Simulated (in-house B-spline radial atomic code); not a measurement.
# Si⁴⁺: ionisation energy by several methods

How far do functionals differ on the ionisation energy of Si⁴⁺? Each run solves Si⁴⁺ and then the next ion ([He] 2s2 2p5).

The numbers are computed with in-house B-spline radial atomic code version 1 (Dirac-Coulomb, several functionals, exact exchange averaged over the configuration; spherical all-electron atom at the radial basis limit), except any that are marked as measured or tabulated.

**1. The atom as given**

| Property | Result |
| --- | --- |
| element | silicon (Z = 14) |
| charge | +4 |
| electrons | 10 |
| configuration | [He] 2s2 2p6 |
| nucleus | Fermi, rms radius 3.122 fm |

Outer shells as boxes (Hund's rule):

[He] 2s2 2p6
```
[He] core
2s [↑↓]
2p [↑↓][↑↓][↑↓]
```

**2. PBE0**

Input settings:

```ini
Z = 14
electrons = 10.0
configuration = [He] 2s2 2p6
hamiltonian = dirac
method = pbe0
spin_polarised = False
nucleus = fermi
rms_radius = 3.1224
mass_number = 28
atomic_mass = 27.97692653442
speed_of_light = 137.035999084
exact_exchange = averaged over the configuration
```

Command:

```bash
> python run_scf.py task.json out
```

One command runs all members of the session, one after another, from task.json.

**3. B97-1**

The settings differ from step 2 so:

```diff
@@ -4,3 +4,3 @@
 hamiltonian = dirac
-method = pbe0
+method = b97_1
 spin_polarised = False
```

**4. LC-ωPBE**

The settings differ from step 3 so:

```diff
@@ -4,3 +4,3 @@
 hamiltonian = dirac
-method = b97_1
+method = lc_wpbe
 spin_polarised = False
```

**5. HSE06**

The settings differ from step 4 so:

```diff
@@ -4,3 +4,3 @@
 hamiltonian = dirac
-method = lc_wpbe
+method = hse06
 spin_polarised = False
```

**Question.** The tabulated ionisation energy is 166.767 ± 0.003 eV (measured; NIST Atomic Spectra Database). What does each method give, and which comes nearest?

**Answer**, as computed:

| method | rung | total energy (hartree) | ΔSCF (eV) | with Breit, QED, recoil (eV) | −ε highest (eV) | corrected ΔSCF less tabulated (eV) |
| --- | --- | --- | --- | --- | --- | --- |
| PBE0 | global hybrid | -286.0898 | 167.73 | 167.68 | 153.66 (2p3/2) | +0.91 |
| B97-1 | global hybrid | -286.1953 | 167.84 | 167.80 | 152.86 (2p3/2) | +1.03 |
| LC-ωPBE | range-separated hybrid | -286.1041 | 168.09 | 168.04 | 154.29 (2p3/2) | +1.27 |
| HSE06 | range-separated hybrid | -286.1057 | 167.69 | 167.64 | 153.19 (2p3/2) | +0.88 |

**Reading.** Against the tabulated ionisation energy, 166.767 ± 0.003 eV (measured; NIST Atomic Spectra Database), the best here is HSE06 (+0.88 eV) and the worst LC-ωPBE (+1.27 eV, or 0.76 %). All methods miss on the same side by much the same amount, which points to something that they share. Open shells are averaged (over orientations, and over spins where the run is restricted), while tables refer to the lowest levels.

**Sources of the measured values.**

From NIST Atomic Spectra Database: ionisation energy of Si⁴⁺ 166.767 eV.

Cost: 4 timed runs behind this needed 1.1 to 1.5 s of wall time each, on one thread (processor not recorded).
